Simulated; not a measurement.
The system is Mn2Ge.

```
Ge Mn
1.0
     0.00000    2.73096    2.73096
     2.73096    0.00000    2.73096
     2.73096    2.73096    0.00000
Ge Mn
1 2
Direct
  0.75000 0.75000 0.75000
  0.25000 0.25000 0.25000
  0.00000 0.00000 0.00000
```

The cell comes from a database or a generator and needn't be the stable form of this composition.

Alike in all runs: program unnamed; functional PBE; potentials or basis built-in PAW; cutoff 420 eV (not typed: the program's choice for these potentials); k mesh 8 × 8 × 8; occupations fermi-dirac, width 0.05 eV.

The same cell was started in several ways:

```csv
start,free energy over the lowest (meV/atom),net moment (μB),site or absolute moments (μB),gap
"collinear spin, random start of up to 2.05 μB",0.0,0.00,"Ge +0.03; Mn -1.68, +1.59",none (metal or under the smearing width)
"collinear spin, ferromagnetic start of up to 4 μB",0.0,0.00,"Ge +0.03; Mn -1.68, +1.59",none (metal or under the smearing width)
"collinear spin, antiferromagnetic start of up to 4 μB",0.0,0.00,"Ge -0.03; Mn +1.68, -1.59",none (metal or under the smearing width)
no spin polarisation,52.5,-,-,none (metal or under the smearing width)
"collinear spin, ferrimagnetic start of up to 4 μB",0.0,0.00,"Ge -0.03; Mn +1.68, -1.59",none (metal or under the smearing width)
```

Allowing spin polarisation gains 52 meV/atom. A still lower state may exist.

Caveats: the starting moments weren't kept (some runs).

Run times: 5 timed runs behind this (PBE single point; inputs of 3 atoms) took 1.5 to 8.4 s of wall time each (median 7.1 s), on 2 threads of Arm Neoverse V2. Launch command: `dft run input.yaml --threads 2 --pin off --max-ram 5632MiB --backend cpu --events-out ev --progress --plain --runs-dir out`. The hosts were shared, and the program was a development build.
